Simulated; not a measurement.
# InSb: a In vacancy, part 2 of 4

What does a In vacancy do to the electrons of InSb? The defect is relaxed in a supercell and its densities are compared with the perfect crystal's.

DFT PBE, scalar-relativistic, plane waves, PAW.

### 3 Relaxing the defect cell

Atoms within 3.2 Å of the site are nudged at random by about 0.03 Å and given small starting moments, so that symmetry and spin can break.

Edit input.yaml of step 2 so:

```diff
@@ -6,3 +6,2 @@
   atoms:
-    - { symbol: In, position: [0.078134, 0.410015, 0.0] }
     - { symbol: In, position: [0.578134, 0.910015, 0.0] }
@@ -31,3 +30,3 @@
     - { symbol: Sb, position: [0.763676, 0.098175, 0.0] }
-    - { symbol: Sb, position: [0.263676, 0.598175, 0.0] }
+    - { symbol: Sb, position: [0.2642756297, 0.5999023783, 9.97097e-05], spin: 0.5 }
     - { symbol: Sb, position: [0.097009, 0.931508, 0.166667] }
@@ -43,5 +42,5 @@
     - { symbol: Sb, position: [0.348175, 0.013676, 0.0] }
-    - { symbol: Sb, position: [0.848175, 0.513676, 0.0] }
+    - { symbol: Sb, position: [0.8470327148, 0.5128835884, 0.0008237224], spin: 0.5 }
     - { symbol: Sb, position: [0.681508, 0.847009, 0.166667] }
-    - { symbol: Sb, position: [0.181508, 0.347009, 0.166667] }
+    - { symbol: Sb, position: [0.1785067303, 0.3459316371, 0.1683247313], spin: 0.5 }
     - { symbol: Sb, position: [0.014842, 0.680343, 0.333333] }
@@ -52,4 +51,6 @@
     - { symbol: Sb, position: [0.181508, 0.847009, 0.666667] }
-    - { symbol: Sb, position: [0.014842, 0.180343, 0.833333] }
+    - { symbol: Sb, position: [0.0163010153, 0.1763926203, 0.8297809253], spin: 0.5 }
     - { symbol: Sb, position: [0.514842, 0.680343, 0.833333] }
+magnetization:
+  spin_polarized: true
 basis:
@@ -67,5 +68,10 @@
   stress: false
-  eigenvalues: true
+  eigenvalues: false
   bader: false
-  write_density: true
+  write_density: false
   volumetric_format: npy
+  populations: true
+relax:
+  adjacent_minimum: "off"
+  max_steps: 30
+  f_tol: 0.05
```

Started as:

```console
$ dft run input.yaml --threads 8 --pin off --max-ram 16384MiB --backend cpu --events-out ev --progress --plain --runs-dir out
```

The log of the run:

```text
settings of this run that can trade accuracy for cost: output.eigenvalues: false. Do not mix this run's numbers with those of runs without the same settings; the input reference describes each key
Warning: RAYON_NUM_THREADS=8 ignored (pool sized by the plan → 8); use --threads N
Engine: dft, x86_64-unknown-linux-gnu
Pseudopotentials: kind: paw
Pseudopotential: In, paw, valence charge 13, recommended cutoff 420 eV (normal), In.paw
Pseudopotential: Sb, paw, valence charge 15, recommended cutoff 420 eV (normal), Sb.paw
Functional definition: PBE
  parameter kappa = 0.804
  parameter beta = 0.06672455060314922
  exchange = pbe_x(kappa = kappa, mu = beta*pi^2/3)
  correlation = pbe_c(beta = beta)
Crystal: 47 atoms, lattice volume = 1691.962 Å³
Basis set: ecut = 420 eV, 33113 PW (Γ), exchange–correlation on 150×150×216 points (8 copies of the dense FFT grid, shifted against one another)
Bands: 397, of which v1, the nominal top of the filled ones, is band 330 counted from 1 (329 counted from 0)
Symmetry: 1 space group operations
Space group: P1 (ITA 1), of the structure as read, at distance tolerance 1.2e-4 Å
Magnetic group: BNS 1.1 (UNI 1), of the structure as read, at distance tolerance 1.2e-4 Å
k-points: 1
Non-local potential: In, projectors of the file, l = 0: 2, l = 1: 2, l = 2: 2, l = 3: 2
Non-local potential: Sb, projectors of the file, l = 0: 2, l = 1: 2, l = 2: 2, l = 3: 2
PAW form: soft (Blöchl's): semilocal exchange-correlation on the pseudo side does not see the compensation charge
PAW one-centre angular grid: In, 590 points (default); XC on 64 Gauss nodes
PAW one-centre angular grid: Sb, 590 points (default); XC on 64 Gauss nodes
Initial density: superposition of atomic densities (chi_scale 0.1, normalization cell)
Starting moments: Σ|m| = 2 μB on 4 of 47 sites
Initial wavefunctions: pseudopotential atomic-orbital guess
Functional: x = pbe(κ = 0.804, μ = 0.2195149727645171), c = pbe(β = 0.06672455060314922)
iter 1 solved again at ethr=1.40e-3 eV; its pass at ethr=3.10e-3 eV (dr2=9.25e0 eV) is discarded
SCF iter   1: F=—  HF=-284382.246648 eV  |F-HF|=—  |Δ(HF+E_count)|=         —  Δρ=1.25e-2 (↑1.21e-2 ↓1.25e-2)  dr2=9.22e0  dr2_m=7.46e-1  M=0.503 μB ∫|m|=0.616 μB  β_m=0.30  ethr=1.40e-3  ⟨swp⟩=3.0  Hψ=4090  notcnv=0
preconditioner: auto → Kerker (q_TF=auto, 2.332 Å⁻¹)  [metal: Δε(μ)=0.035 eV  Ē_g=12.697 eV  σ=0.050 eV  W_gap=0.38  n_scr=362 (ndim 8)  ℏωp=18.5 eV  f_vac=0.045  D(μ)=27.42/eV (n_scr^D=138)]
spin=Collinear: Kerker preconditioning applied to the charge; magnetization (m = ρ↑ − ρ↓) channel mixes plain (no charge-response kernel on spin).
SCF iter   2: F=—  HF=-284381.473754 eV  |F-HF|=—  |Δ(HF+E_count)|=   7.73e-1  Δρ=9.55e-3 (↑9.29e-3 ↓9.55e-3)  dr2=5.66e0  dr2_m=3.72e-1  M=0.489 μB ∫|m|=0.606 μB  β_m=0.30  ethr=1.40e-3  ⟨swp⟩=1.0  Hψ=794  notcnv=0
SCF iter   3: F=—  HF=-284380.827239 eV  |F-HF|=—  |Δ(HF+E_count)|=   6.47e-1  Δρ=4.33e-3 (↑4.15e-3 ↓4.33e-3)  dr2=6.26e-1  dr2_m=1.85e-1  M=0.508 μB ∫|m|=0.619 μB  β_m=0.30  ethr=8.59e-4  ⟨swp⟩=3.5  Hψ=1476  notcnv=0
SCF iter   4: F=—  HF=-284380.676179 eV  |F-HF|=—  |Δ(HF+E_count)|=   1.51e-1  Δρ=2.70e-3 (↑2.57e-3 ↓2.70e-3)  dr2=1.83e-1  dr2_m=9.26e-2  M=0.536 μB ∫|m|=0.633 μB  β_m=0.30  ethr=9.50e-5  ⟨swp⟩=2.0  Hψ=1348  notcnv=0
SCF iter   5: F=—  HF=-284380.710950 eV  |F-HF|=—  |Δ(HF+E_count)|=   3.48e-2  Δρ=2.04e-3 (↑1.97e-3 ↓2.04e-3)  dr2=1.01e-1  dr2_m=4.63e-2  M=0.565 μB ∫|m|=0.653 μB  β_m=0.30  ethr=2.78e-5  ⟨swp⟩=1.0  Hψ=854  notcnv=0
SCF iter   6: F=—  HF=-284380.764115 eV  |F-HF|=—  |Δ(HF+E_count)|=   5.32e-2  Δρ=1.32e-3 (↑1.32e-3 ↓1.24e-3)  dr2=7.14e-3  dr2_m=2.32e-2  M=0.596 μB ∫|m|=0.678 μB  β_m=0.30  ethr=1.54e-5  ⟨swp⟩=2.0  Hψ=1000  notcnv=0
SCF iter   7: F=—  HF=-284380.773005 eV  |F-HF|=—  |Δ(HF+E_count)|=   8.89e-3  Δρ=9.44e-4 (↑9.44e-4 ↓8.86e-4)  dr2=4.89e-3  dr2_m=1.17e-2  M=0.628 μB ∫|m|=0.707 μB  β_m=0.30  ethr=1.08e-6  ⟨swp⟩=2.0  Hψ=846  notcnv=0
Mixer restart at iter 7: flushing history
spin-set hold released at iteration 7 (site moments contracting): the magnetisation degrees of freedom join the quasi-Newton model from the next iteration; the mixer history was flushed
SCF iter   8: F=—  HF=-284380.777721 eV  |F-HF|=—  |Δ(HF+E_count)|=   4.72e-3  Δρ=6.79e-4 (↑6.79e-4 ↓6.42e-4)  dr2=3.54e-3  dr2_m=5.96e-3  M=0.661 μB ∫|m|=0.738 μB  β_m=0.65  ethr=7.43e-7  ⟨swp⟩=2.0  Hψ=795  notcnv=0
preconditioner: auto → Resta (q_TF=auto, 2.332 Å⁻¹)  ε∞=3.0  [insulator: Δε(μ)=0.063 eV  Ē_g=12.993 eV  σ=0.050 eV  W_gap=0.62  n_scr=362 (ndim 8)  ℏωp=18.5 eV  f_vac=0.101  D(μ)=19.89/eV (n_scr^D=94)  ε∞_Penn≈3.0]
spin=Collinear: Resta preconditioning applied to the charge; magnetization (m = ρ↑ − ρ↓) channel mixes plain (no charge-response kernel on spin).
SCF iter   9: F=—  HF=-284380.787174 eV  |F-HF|=—  |Δ(HF+E_count)|=   9.45e-3  Δρ=1.44e-4 (↑1.32e-4 ↓1.44e-4)  dr2=1.23e-3  dr2_m=2.37e-4  M=0.793 μB ∫|m|=0.875 μB  β_m=0.82  ethr=5.38e-7  ⟨swp⟩=2.0  Hψ=1108  notcnv=0
SCF iter  10: F=—  HF=-284380.788583 eV  |F-HF|=—  |Δ(HF+E_count)|=   1.41e-3  Δρ=1.06e-4 (↑1.06e-4 ↓1.05e-4)  dr2=1.56e-3  dr2_m=1.40e-4  M=0.834 μB ∫|m|=0.924 μB  β_m=0.88  ethr=1.86e-7  ⟨swp⟩=2.0  Hψ=1106  notcnv=0
SCF iter  11: F=—  HF=-284380.789691 eV  |F-HF|=—  |Δ(HF+E_count)|=   1.11e-3  Δρ=7.05e-5 (↑4.93e-5 ↓7.05e-5)  dr2=3.96e-4  dr2_m=4.27e-5  M=0.890 μB ∫|m|=0.994 μB  β_m=0.86  ethr=1.86e-7  ⟨swp⟩=2.0  Hψ=1108  notcnv=0
SCF iter  12: F=—  HF=-284380.789904 eV  |F-HF|=—  |Δ(HF+E_count)|=   2.13e-4  Δρ=3.07e-5 (↑3.07e-5 ↓2.22e-5)  dr2=2.21e-4  dr2_m=4.13e-6  M=0.913 μB ∫|m|=1.029 μB  β_m=0.73  ethr=6.01e-8  ⟨swp⟩=2.5  Hψ=1186  notcnv=0
SCF iter  13: F=—  HF=-284380.789896 eV  |F-HF|=—  |Δ(HF+E_count)|=   8.41e-6  Δρ=1.10e-5 (↑9.57e-6 ↓1.10e-5)  dr2=1.28e-5  dr2_m=9.27e-7  M=0.918 μB ∫|m|=1.037 μB  β_m=0.78  ethr=9.48e-9  ⟨swp⟩=2.5  Hψ=2197  notcnv=0
SCF iter  14: F=-284380.789902 eV  HF=-284380.789902 eV  |F-HF|=4.04e-7  |Δ(HF+E_count)|=   6.37e-6  Δρ=6.13e-6 (↑5.36e-6 ↓6.13e-6)  dr2=3.14e-6  dr2_m=3.71e-7  M=0.919 μB ∫|m|=1.038 μB  ethr=1.95e-9  ⟨swp⟩=3.0  Hψ=1619  notcnv=0
SCF 1 converged in 14 iterations: F = -284380.789902 eV  dr2 = 3.14e-6
relax step   1: F+E_penalty+E_count = -284380.78990172 eV  Δ(F+E_penalty+E_count) = +0.000e0 eV  max|allowed force component| = 6.768e-1 eV/Å  Δτ_max = 0.0000 Å  (14 SCF iters, dr2 threshold 6.25e-5 eV, accepted)
[... 22 lines left out ...]
relax step   2: F+E_penalty+E_count = -284381.27568378 eV  Δ(F+E_penalty+E_count) = -4.858e-1 eV  max|allowed force component| = 5.635e-1 eV/Å  Δτ_max = 0.1950 Å  (11 SCF iters, dr2 threshold 2.86e-5 eV, accepted)
[... 17 lines left out ...]
relax step   3: F+E_penalty+E_count = -284381.63503163 eV  Δ(F+E_penalty+E_count) = -3.593e-1 eV  max|allowed force component| = 3.512e-1 eV/Å  Δτ_max = 0.1978 Å  (12 SCF iters, dr2 threshold 1.98e-5 eV, accepted)
[... 10 lines left out ...]
relax step   4: F+E_penalty+E_count = -284381.86074859 eV  Δ(F+E_penalty+E_count) = -2.257e-1 eV  max|allowed force component| = 1.022e-1 eV/Å  Δτ_max = 0.1975 Å  (6 SCF iters, dr2 threshold 4.79e-5 eV, accepted)
[... 18 lines left out ...]
relax step   5: F+E_penalty+E_count = -284381.89427713 eV  Δ(F+E_penalty+E_count) = -3.353e-2 eV  max|allowed force component| = 2.918e-2 eV/Å  Δτ_max = 0.1143 Å  (12 SCF iters, accepted)
SCF converged after 12 iterations
Magnetization: 0.0013 μB (329.5006 up, 329.4994 down)
Absolute magnetization: 0.0015 μB (∫|ρ↑−ρ↓|, with the PAW one-centre terms)
Spin contamination: 0.0000 ħ² per cell (⟨S²⟩ above its minimum at these occupations)
Per-site moments (μB) at R_I (Å): [(9.846641960233963e-6, 1.1717632255261778), (6.7040787475196284e-6, 1.183695651667792), (5.688752429180836e-6, 1.182399689534968), (5.336725443853045e-6, 1.1811282798747933), (6.709543293082165e-6, 1.1743301828222152), (5.318912590722917e-6, 1.1733773333617235), (5.338178667187018e-6, 1.1733854852234027), (5.318675805267058e-6, 1.1812359579471658), (6.696439907333492e-6, 1.17451599021241), (5.654983703789561e-6, 1.1821907340951228), (6.716734751485852e-6, 1.1836243544034872), (6.34495467975774e-6, 1.1788322850680795), (1.1426695154109762e-5, 1.1916469284383273), (6.27313833940465e-6, 1.1783548780948925), (9.165322109271884e-6, 1.1807504702810914), (2.5833580566599183e-6, 1.1701641655828978), (4.169907518282078e-6, 1.1760169731907586), (3.500160001346314e-6, 1.1719942653843056), (3.492187902289158e-6, 1.1722234565801097), (2.5791957329643966e-6, 1.17037161789963), (4.1632288501037485e-6, 1.176107097292356), (9.133845465531819e-6, 1.1806657593292695), (6.24999687901396e-6, 1.1783631299904511), (2.5458242983892426e-5, 1.1717632255261778), (7.403684275383407e-5, 1.1916469284383273), (1.5055868444137262e-5, 1.1783548780948925), (1.3188757266687718e-5, 1.1807504702810914), (9.53820392689637e-6, 1.1701641655828978), (5.819684313620016e-6, 1.1760169731907586), (5.941314995364365e-6, 1.1719942653843056), (5.921390915673219e-6, 1.1722234565801097), (9.554277661718764e-6, 1.17037161789963), (5.80473889409511e-6, 1.176107097292356), (1.3189943477381648e-5, 1.1806657593292695), (1.5019230483667148e-5, 1.1783631299904511), (5.210750284218669e-5, 1.1747247254307671), (2.9121791526659074e-5, 1.1968377111056825), (4.82410402561852e-5, 1.1819160386453966), (3.183143423639688e-5, 1.187017046871566), (2.399098452684985e-5, 1.1743301828222152), (2.068706809489682e-5, 1.1811282798747933), (2.2596687684998995e-5, 1.1733854852234027), (2.2605238368593288e-5, 1.1733773333617235), (2.3965248077244645e-5, 1.17451599021241), (2.0662779499068642e-5, 1.1812359579471658), (3.177437273968575e-5, 1.1874052070502215), (4.824652686343743e-5, 1.1819212779961308)]
Free energy (F): -284381.894277 eV
Harris-Foulkes:  -284381.894277 eV  (|F-HF|=1.75e-9)
Internal energy: -284381.866067 eV  (E = F + TS)
E sigma→0 (E₀):  -284381.880172 eV
Entropy (-TS):   -0.028210 eV (-0.600 meV/atom)
Fermi energy:    6.729232 eV
--- Per-component energies (eV) ---
  E_band       = -6589.881944
  E_kinetic    = 10530.047008
  E_local      = -76719.458311  (includes V_loc(G=0)·N_el)
  E_nonlocal   = 17134.239604
  E_hartree    = 32945.297125
  E_xc         = -8260.706168
  E_vxc        = -4574.146824  (∫ρ·V_xc dr)
  E_paw        = -205372.070805  (= ΣΔE_a)
  E_vpaw       = -18851.158734  (= ΣTr[D̂ρ^β])
  E_aug_tail   = 0.000556  (compensation charges beyond the density's cutoff)
  E_ewald      = -54639.215076
  E_smearing   = -0.028210  (= −TS)
  E_closure    = 0.000000  (closes the sum)
  Σ components = -284381.894277   (vs F -284381.894277, Δ=0.00e0)
--- Forces (eV/Å), atoms counted from 1 ---
  atom   1  In     0.00000602    -0.00240824    -0.02574406
  atom   2  In    -0.00900416     0.02889654     0.01014887
  atom   3  In     0.01401583    -0.01937251    -0.00344780
  atom   4  In    -0.01228988     0.00049393     0.00011707
  atom   5  In     0.01845945    -0.01754565     0.00477946
  atom   6  In     0.01132726    -0.00692745    -0.00214699
  atom   7  In    -0.01362363    -0.00787764    -0.00413998
  atom   8  In     0.01300425    -0.00154835    -0.00190176
  atom   9  In    -0.01824167    -0.01879324     0.00450031
  atom  10  In    -0.01385902    -0.01669515    -0.00121027
  atom  11  In     0.00935172     0.02566710     0.00772453
  atom  12  In    -0.00068689    -0.01169577    -0.01983231
  atom  13  In     0.00131431    -0.01458085    -0.01103332
  atom  14  In    -0.00916724    -0.00464120    -0.01944162
  atom  15  In     0.02223963     0.00956459    -0.00051874
  atom  16  In    -0.00339910     0.00390000     0.01322918
  atom  17  In     0.01075195     0.00200181    -0.00177739
  atom  18  In    -0.00034226     0.01478624     0.01110643
  atom  19  In    -0.00063427     0.01490199     0.00893808
  atom  20  In     0.00347950     0.00667037     0.01245608
  atom  21  In    -0.01068994     0.00229780    -0.00207433
  atom  22  In    -0.02201497     0.01010060     0.00240605
  atom  23  In     0.00913794    -0.00559711    -0.02308297
  atom  24  Sb    -0.00033647     0.00115041     0.01074567
  atom  25  Sb     0.00114569     0.00034722     0.02917682
  atom  26  Sb     0.00737452     0.00600814    -0.00324839
  atom  27  Sb    -0.00475254    -0.01182690    -0.01663214
  atom  28  Sb    -0.01281377    -0.00335026    -0.00324839
  atom  29  Sb     0.00632708     0.00517823    -0.00316442
  atom  30  Sb    -0.00135323    -0.00101705     0.00530918
  atom  31  Sb    -0.00091777    -0.00471680     0.00414075
  atom  32  Sb     0.00957058    -0.00596221    -0.00131124
  atom  33  Sb    -0.00160405     0.00276994     0.00224948
  atom  34  Sb     0.00531815    -0.00990266    -0.01496225
  atom  35  Sb    -0.00690793     0.00578739    -0.00477343
  atom  36  Sb    -0.00009535    -0.00624090     0.02812569
  atom  37  Sb    -0.00108966    -0.00247214    -0.00793339
  atom  38  Sb     0.00604463    -0.00592300     0.02818975
  atom  39  Sb     0.01804664     0.00593224    -0.01017974
  atom  40  Sb    -0.00323442     0.00472735     0.00262205
  atom  41  Sb     0.01885192    -0.00504950    -0.00749306
  atom  42  Sb    -0.00767321     0.01270293    -0.00647595
  atom  43  Sb     0.00671368     0.01138911    -0.00281010
  atom  44  Sb     0.00526590     0.00996866     0.00077425
  atom  45  Sb    -0.01885870    -0.00202401    -0.00684278
  atom  46  Sb    -0.01865913     0.00828498    -0.00858204
  atom  47  Sb    -0.00549696    -0.00736107     0.02727206
  max |Σ_I F_I| component: 2.91e-6 eV/Å
--- Relaxed structure (5 steps of the walk, 5 accepted, 0 SCFs on fresh bases) ---
  F+E_penalty+E_count = -284381.89427713 eV   max|allowed force component| = 2.918e-2 eV/Å
  atoms:
    - { symbol: In, position: [0.5760860939331843, 0.9107583141758825, -3.6761962770827095e-5] }
    - { symbol: In, position: [0.39584154205904176, 0.2487458077747649, 0.16132873117228277] }
    - { symbol: In, position: [0.9063623905005003, 0.7304595073362125, 0.15551365870425943] }
    - { symbol: In, position: [0.7424106402503372, 0.07655717814335497, 0.32807268543813983] }
    - { symbol: In, position: [0.2374961317279367, 0.5673805498204512, 0.3227392232896269] }
    - { symbol: In, position: [0.07737968461679684, 0.9131274403350113, 0.5013107537347982] }
    - { symbol: In, position: [0.5761440112328922, 0.4118270824367859, 0.49867255512899045] }
    - { symbol: In, position: [0.4142219733514131, 0.7484328546725063, 0.6719152512749965] }
    - { symbol: In, position: [0.9146190820866623, 0.2445719421690359, 0.6771622525942662] }
    - { symbol: In, position: [0.7506988448393631, 0.5749762488470276, 0.8445427805754148] }
    - { symbol: In, position: [0.23462938695702157, 0.08743085052862215, 0.8386914221454621] }
    - { symbol: In, position: [0.6778731151130983, 0.33938941033704156, 1.002062147464462e-6] }
    - { symbol: In, position: [0.16480105674878848, 0.8083391792896955, -9.143298100382678e-5] }
    - { symbol: In, position: [1.005371132826491, 0.1709753850102157, 0.16085864029786118] }
    - { symbol: In, position: [0.47534321111212346, 0.649544549120727, 0.15384439639259376] }
    - { symbol: In, position: [0.32519487777238043, 0.9896101477100622, 0.3292446236627836] }
    - { symbol: In, position: [0.8277911370504412, 0.4930426316720906, 0.33051495271623355] }
    - { symbol: In, position: [0.6618932393792596, 0.8278395639388426, 0.4999877641162129] }
    - { symbol: In, position: [0.16205598723845077, 0.32791111691400227, 0.49995800193662476] }
    - { symbol: In, position: [0.9959151224874411, 0.6603343510464728, 0.670754833231504] }
    - { symbol: In, position: [0.4973397505496656, 0.16248488503692687, 0.6694667795463736] }
    - { symbol: In, position: [0.3212841487844483, 0.49555337494825524, 0.8460820072101078] }
    - { symbol: In, position: [0.8445808933978174, 1.0101628069906976, 0.8389953829274838] }
    - { symbol: Sb, position: [0.7611366821378627, 0.09860399113773999, -9.726306014283236e-5] }
    - { symbol: Sb, position: [0.21780211269334013, 0.554980645910703, -1.0255794411544152e-6] }
    - { symbol: Sb, position: [0.09106437083733299, 0.9322509414852407, 0.16394430402849594] }
    - { symbol: Sb, position: [0.5952614585718189, 0.42766825665855596, 0.1614173694754292] }
    - { symbol: Sb, position: [0.42885222206449564, 0.7602912528301464, 0.3309784254751753] }
    - { symbol: Sb, position: [0.9333794320717086, 0.26207944793775106, 0.3274295122155478] }
    - { symbol: Sb, position: [0.7663532084430955, 0.5980317826166144, 0.5000265416933511] }
    - { symbol: Sb, position: [0.2663572048176899, 0.09796810132608023, 0.49998879345451774] }
    - { symbol: Sb, position: [0.09779103539470267, 0.4291834331262711, 0.6689173247337256] }
    - { symbol: Sb, position: [0.605821997636267, 0.9344742584802368, 0.6724980235229854] }
    - { symbol: Sb, position: [0.4338403778037579, 0.2662472955317095, 0.8385447199245584] }
    - { symbol: Sb, position: [0.9269635519501538, 0.7682834864062695, 0.8359836172408487] }
    - { symbol: Sb, position: [0.342809725189605, 0.009317241204141014, 8.354608546847408e-6] }
    - { symbol: Sb, position: [0.8994599279729169, 0.4955752963713663, 7.665647621561837e-6] }
    - { symbol: Sb, position: [0.6769191683272496, 0.83617907696581, 0.16344520613042585] }
    - { symbol: Sb, position: [0.16325170179274978, 0.36141574437223556, 0.13503783808340536] }
    - { symbol: Sb, position: [0.015113767068143491, 0.6827538182430073, 0.33160420238014876] }
    - { symbol: Sb, position: [0.5102278386326525, 0.180806254391948, 0.3277931475017591] }
    - { symbol: Sb, position: [0.3465824545234494, 0.517682889372781, 0.4982603435710021] }
    - { symbol: Sb, position: [0.8481591681167173, 0.01926416440939946, 0.5016935128511423] }
    - { symbol: Sb, position: [0.6834428852057518, 0.35126857869324357, 0.6683945408539925] }
    - { symbol: Sb, position: [0.18233060427411427, 0.8530333344294048, 0.6722047727755329] }
    - { symbol: Sb, position: [0.02823553737339174, 0.22644314370791657, 0.864909186855833] }
    - { symbol: Sb, position: [0.5132912031854775, 0.672634610236743, 0.8365104711011485] }
--- Löwdin populations: 47 sites ---
  site symbol       q [e]    m [muB]
     0     In     13.0519     0.0000
     1     In     13.0540     0.0000
     2     In     13.0528     0.0000
     3     In     13.0371     0.0000
     4     In     13.0545     0.0000
     5     In     13.0435     0.0000
     6     In     13.0435     0.0000
     7     In     13.0371     0.0000
     8     In     13.0545     0.0000
     9     In     13.0528     0.0000
    10     In     13.0540     0.0000
    11     In     13.0711     0.0000
    12     In     13.0832     0.0000
    13     In     13.0684     0.0000
    14     In     13.0787     0.0000
    15     In     13.0536     0.0000
    16     In     13.0569     0.0000
    17     In     13.0523     0.0000
    18     In     13.0522     0.0000
    19     In     13.0536     0.0000
    20     In     13.0569     0.0000
    21     In     13.0788     0.0000
    22     In     13.0683     0.0000
    23     Sb     14.9041     0.0000
    24     Sb     14.9274     0.0001
    25     Sb     14.8976     0.0000
    26     Sb     14.8974     0.0000
    27     Sb     14.9029     0.0000
    28     Sb     14.8949     0.0000
    29     Sb     14.8994     0.0000
    30     Sb     14.8995     0.0000
    31     Sb     14.9029     0.0000
    32     Sb     14.8949     0.0000
    33     Sb     14.8974     0.0000
    34     Sb     14.8976     0.0000
    35     Sb     14.8988     0.0001
    36     Sb     14.9484     0.0000
    37     Sb     14.8901     0.0001
    38     Sb     14.9467     0.0001
    39     Sb     14.9091     0.0000
    40     Sb     14.9010     0.0000
    41     Sb     14.9006     0.0000
    42     Sb     14.9006     0.0000
    43     Sb     14.9091     0.0000
    44     Sb     14.9010     0.0000
    45     Sb     14.9467     0.0001
    46     Sb     14.8900     0.0001
  spilling = 0.001415 (of n_electrons = 659.000000)
settings of this run that can trade accuracy for cost: output.eigenvalues: false. Do not mix this run's numbers with those of runs without the same settings; the input reference describes each key
```

Wall time 76 s (8 threads of Intel Xeon Platinum 8488C (Sapphire Rapids), shared host); peak memory 3.7 GiB.

```
step  energy from step 1 (eV)  largest force component (eV/Å)
   1                    0.000                           0.677
   2                   -0.486                           0.564
   3                   -0.845                           0.351
   4                   -1.071                           0.102
   5                   -1.104                           0.029
```

[end of part 2 of 4]
